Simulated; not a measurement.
# C2H4O3Ti: one molecule under many settings, part 2 of 2

Gaussian basis; the settings change from run to run. The steps go on from the part before.

### Step 6. r2SCAN/6-31G

Options: the search for lower states set to full.

Contents of in.yaml:

```yaml
crystal:
  periodic: [false, false, false]
  atoms:
    - {symbol: C, position_ang: [1.338719, -1.734457, -1.500814]}
    - {symbol: C, position_ang: [0.780825, -0.917685, -0.796731]}
    - {symbol: Ti, position_ang: [-0.165843, 0.453411, 0.394517]}
    - {symbol: O, position_ang: [-0.365243, -0.317659, 1.989310]}
    - {symbol: O, position_ang: [-1.697822, 0.828500, -0.423071]}
    - {symbol: O, position_ang: [0.861749, 1.907463, 0.556049]}
    - {symbol: H, position_ang: [1.833077, -2.449663, -2.118745]}
    - {symbol: H, position_ang: [-0.731487, -1.147869, 2.295642]}
    - {symbol: H, position_ang: [-2.625713, 0.600351, -0.450187]}
    - {symbol: H, position_ang: [0.854737, 2.726310, 0.057029]}
basis:
  gaussian: {orbitals: 6-31G}
hamiltonian: {xc: {name: r2SCAN}}
scf: {lower_state_search: full}
```

Run with:

```bash
> dft run in.yaml --threads 4 --pin off --events-out ev --progress --plain --max-ram 11315MiB
```

Log, shortened:

```text
Functional definition: r2SCAN
  name "r2SCAN"
  cite "Furness, Kaplan, Ning, Perdew & Sun, J. Phys. Chem. Lett. 11, 8208 (2020) doi:10.1021/acs.jpclett.0c02405"
  cite "Furness, Kaplan, Ning, Perdew & Sun, J. Phys. Chem. Lett. 11, 9248 (2020) doi:10.1021/acs.jpclett.0c03077"
  parent r2scan
[...]
1212 factors; their error is unknown
[...]
mean field -31389.62722965 eV, -1153.5475240363 hartree, gradient 1.9e-5 eV, S^2 0.000000; 3 other end points of the search recorded, 0 dependent functions left out
reference -31389.62726120 eV, -1153.5475251955 hartree; 31, 31 occupied and 51, 51 virtual orbitals, 1212 factors
Total energy: -31389.62726120 eV, -1153.5475251955 hartree
```

Run time: 6 s. Hardware: 4 threads of Arm Neoverse V2, shared host.

### Step 7. PBE-QIDH/x2c-TZVPPall

Changes to in.yaml since step 6:

```diff
@@ -14,4 +14,4 @@
 basis:
-  gaussian: {orbitals: 6-31G}
-hamiltonian: {xc: {name: r2SCAN}}
-scf: {lower_state_search: full}
+  gaussian: {orbitals: x2c-TZVPPall}
+hamiltonian: {xc: {name: PBE-QIDH}}
+output: {forces: true}
```

Same command.

Log, shortened:

```text
Functional definition: PBE-QIDH
  name "PBE-QIDH"
  cite "Brémond, Sancho-García, Pérez-Jiménez & Adamo, J. Chem. Phys. 141, 031101 (2014) doi:10.1063/1.4890314"
  cite "Perdew, Burke & Ernzerhof, Phys. Rev. Lett. 77, 3865 (1996) doi:10.1103/PhysRevLett.77.3865"
[...]
1783 factors; integrals over basis functions are off by at most 5.8e-4 eV
[...]
mean field -31491.35431002 eV, -1157.2859252866 hartree, gradient 9.0e-6 eV, S^2 0.000000; 0 other end points of the search recorded, 0 dependent functions left out
10 core orbitals not correlated: weight in the atoms' cores, before any rotation towards them, 1.000 or more for the frozen orbitals, at most 0.000 for the correlated occupied ones
reference -31491.35432563 eV, -1157.2859258603 hartree; 21, 21 occupied and 244, 244 virtual orbitals, 1783 factors
second order -45.35898042 eV of doubles, -0.00000000 eV of singles
[...]
Relativity: scalar
Atom 0 at     1.338719    -1.734457    -1.500814 Å, force     0.174124    -0.255634    -0.215684 eV/Å
Atom 1 at     0.780825    -0.917685    -0.796731 Å, force    -0.124444     0.202862     0.163688 eV/Å
Atom 2 at    -0.165843     0.453411     0.394517 Å, force    -0.121833     0.032336     0.038264 eV/Å
Atom 3 at    -0.365243    -0.317659     1.989310 Å, force    -0.060841    -0.120136    -0.100420 eV/Å
Atom 4 at    -1.697822     0.828500    -0.423071 Å, force    -0.040935    -0.099739     0.102401 eV/Å
Atom 5 at     0.861749     1.907463     0.556049 Å, force    -0.120714     0.071232    -0.147743 eV/Å
Atom 6 at     1.833077    -2.449663    -2.118745 Å, force    -0.083936     0.119271     0.102014 eV/Å
Atom 7 at    -0.731487    -1.147869     2.295642 Å, force     0.103302     0.254671    -0.111658 eV/Å
Atom 8 at    -2.625713     0.600351    -0.450187 Å, force     0.285321     0.057351     0.022005 eV/Å
Atom 9 at     0.854737     2.726310     0.057029 Å, force    -0.010044    -0.262214     0.147133 eV/Å
Dipole moment:    -0.499360    -0.038895    -0.044044 e Å
```

It took 26 s on 4 threads of Arm Neoverse V2, shared host; peak memory 1 GiB.

Largest force 0.377 eV/Å, dipole 2.42 D.

### Step 8. SPW92/ANO-RCC-VTZP

Set apart from the defaults: charge -1, multiplicity 2, restricted open-shell orbitals, finite nuclei.

Changes to in.yaml since step 7:

```diff
@@ -14,4 +14,6 @@
 basis:
-  gaussian: {orbitals: x2c-TZVPPall}
-hamiltonian: {xc: {name: PBE-QIDH}}
+  gaussian: {orbitals: ANO-RCC-VTZP, nuclear_model: gaussian}
+total_charge: -1
+magnetization: {spin_polarized: false, initial_magnetization: 1}
+hamiltonian: {xc: {name: SPW92}}
 output: {forces: true}
```

The command is unchanged.

Log, shortened:

```text
Functional definition: SPW92
  name "SPW92"
  cite "Dirac, Proc. Camb. Phil. Soc. 26, 376 (1930) doi:10.1017/S0305004100016108"
  cite "Slater, Phys. Rev. 81, 385 (1951) doi:10.1103/PhysRev.81.385"
  cite "Perdew & Wang, Phys. Rev. B 45, 13244 (1992) doi:10.1103/PhysRevB.45.13244"
[...]
1797 factors; their error is unknown
[...]
mean field -31407.27435814 eV, -1154.1960440466 hartree, gradient 1.1e-5 eV, S^2 0.750000; 12 other end points of the search recorded, 0 dependent functions left out
[...]
reference -31407.27441892 eV, -1154.1960462802 hartree; 32, 31 occupied and 233, 234 virtual orbitals, 1797 factors
Total energy: -31407.27441892 eV, -1154.1960462802 hartree
Relativity: scalar
Atom 0 at     1.338719    -1.734457    -1.500814 Å, force     0.489873    -0.693573    -0.495565 eV/Å
Atom 1 at     0.780825    -0.917685    -0.796731 Å, force    -0.450928     0.760967     0.663113 eV/Å
Atom 2 at    -0.165843     0.453411     0.394517 Å, force     0.756005    -0.351786    -0.348682 eV/Å
Atom 3 at    -0.365243    -0.317659     1.989310 Å, force     0.220110     0.703356     0.362226 eV/Å
Atom 4 at    -1.697822     0.828500    -0.423071 Å, force    -0.466041     0.383159    -0.444801 eV/Å
Atom 5 at     0.861749     1.907463     0.556049 Å, force     0.521720     0.011375     0.561919 eV/Å
Atom 6 at     1.833077    -2.449663    -2.118745 Å, force     0.118686    -0.200045    -0.197127 eV/Å
Atom 7 at    -0.731487    -1.147869     2.295642 Å, force    -0.476630    -1.155314     0.349509 eV/Å
Atom 8 at    -2.625713     0.600351    -0.450187 Å, force    -0.647112    -0.105420     0.065441 eV/Å
Atom 9 at     0.854737     2.726310     0.057029 Å, force    -0.065683     0.647282    -0.516033 eV/Å
Dipole moment:     0.052110     0.056707    -0.205432 e Å
```

Run time: 39 s. Hardware: 4 threads of Arm Neoverse V2, shared host; peak memory 1.5 GiB.

Largest force 1.298 eV/Å.

### Step 9. RPBE/pcseg-2

Changes to in.yaml since step 8:

```diff
@@ -14,6 +14,4 @@
 basis:
-  gaussian: {orbitals: ANO-RCC-VTZP, nuclear_model: gaussian}
-total_charge: -1
-magnetization: {spin_polarized: false, initial_magnetization: 1}
-hamiltonian: {xc: {name: SPW92}}
+  gaussian: {orbitals: pcseg-2}
+hamiltonian: {xc: {name: RPBE}}
 output: {forces: true}
```

Same command.

Log, shortened:

```text
Functional definition: RPBE
  name "RPBE"
  cite "Hammer, Hansen & Nørskov, Phys. Rev. B 59, 7413 (1999) doi:10.1103/PhysRevB.59.7413"
  cite "Perdew, Burke & Ernzerhof, Phys. Rev. Lett. 77, 3865 (1996) doi:10.1103/PhysRevLett.77.3865"
[...]
1427 factors; their error is unknown
[...]
mean field -31401.04753961 eV, -1153.9672126863 hartree, gradient 3.0e-5 eV, S^2 0.000000; 0 other end points of the search recorded, 0 dependent functions left out
[...]
reference -31401.04759061 eV, -1153.9672145605 hartree; 31, 31 occupied and 231, 231 virtual orbitals, 1427 factors
Total energy: -31401.04759061 eV, -1153.9672145605 hartree
Atom 0 at     1.338719    -1.734457    -1.500814 Å, force     0.600613    -0.885334    -0.757927 eV/Å
Atom 1 at     0.780825    -0.917685    -0.796731 Å, force    -0.486813     0.741905     0.625364 eV/Å
Atom 2 at    -0.165843     0.453411     0.394517 Å, force     0.129519    -0.287245    -0.270587 eV/Å
Atom 3 at    -0.365243    -0.317659     1.989310 Å, force     0.109033     0.023505     0.728084 eV/Å
Atom 4 at    -1.697822     0.828500    -0.423071 Å, force    -0.348172     0.321793    -0.434370 eV/Å
Atom 5 at     0.861749     1.907463     0.556049 Å, force     0.576565     0.374019     0.369790 eV/Å
Atom 6 at     1.833077    -2.449663    -2.118745 Å, force     0.111183    -0.160960    -0.140217 eV/Å
Atom 7 at    -0.731487    -1.147869     2.295642 Å, force    -0.197788    -0.417464     0.146220 eV/Å
Atom 8 at    -2.625713     0.600351    -0.450187 Å, force    -0.483935    -0.117694    -0.009457 eV/Å
Atom 9 at     0.854737     2.726310     0.057029 Å, force    -0.010205     0.407473    -0.256899 eV/Å
Dipole moment:    -0.493102    -0.025166    -0.033921 e Å
```

Wall time 3.4 s (4 threads of Arm Neoverse V2, shared host).

Largest force 1.311 eV/Å, dipole 2.38 D.

### Step 10. The runs in one table

```
                level  charge  multiplicity  geometry  functions  energy (eV)     time
      PBE0-DH/cc-pVTZ      -1             2   relaxed        274   -31386.451  1.9 min
      MP2/aug-cc-pVDZ       0             1    shaken        210   -31327.858     13 s
     PBEsol/def2-TZVP       0             1    shaken        224   -31330.566    8.5 s
  B2GP-PLYP/def2-SVPD       0             3    shaken        175   -31368.544     39 s
         r2SCAN/6-31G       0             1   relaxed         82   -31389.627      6 s
PBE-QIDH/x2c-TZVPPall       0             1   relaxed        275   -31506.474     26 s
   SPW92/ANO-RCC-VTZP      -1             2   relaxed        265   -31407.274     39 s
         RPBE/pcseg-2       0             1   relaxed        262   -31401.048    3.4 s
```

### Step 11. What came out

What follows sums up all 2 parts.

```
                                         quantity                     value
                                             runs                         8
                                         quickest       RPBE/pcseg-2, 3.4 s
                                          slowest  PBE0-DH/cc-pVTZ, 1.9 min
spread of total energies, same state and geometry                  116.8 eV
                  dipole, same state and geometry            2.38 to 2.42 D
```

PBE0-DH/cc-pVTZ took 33 times as long as RPBE/pcseg-2. The jobs differ in tasks and options as well as level. The totals spread over 117 eV; they can't be compared across methods or bases. Some of these runs are scalar-relativistic and others not, which shifts the totals of all-electron atoms past neon by several eV an atom and more; core potentials, where a basis has them, take the core out of the total altogether. At the PBE0-D4/def2-TZVP geometry and in the same state, the sound runs without point charges leave forces up to 1.31 eV/Å (RPBE/pcseg-2), against 127.1 eV/Å where the atoms were moved.
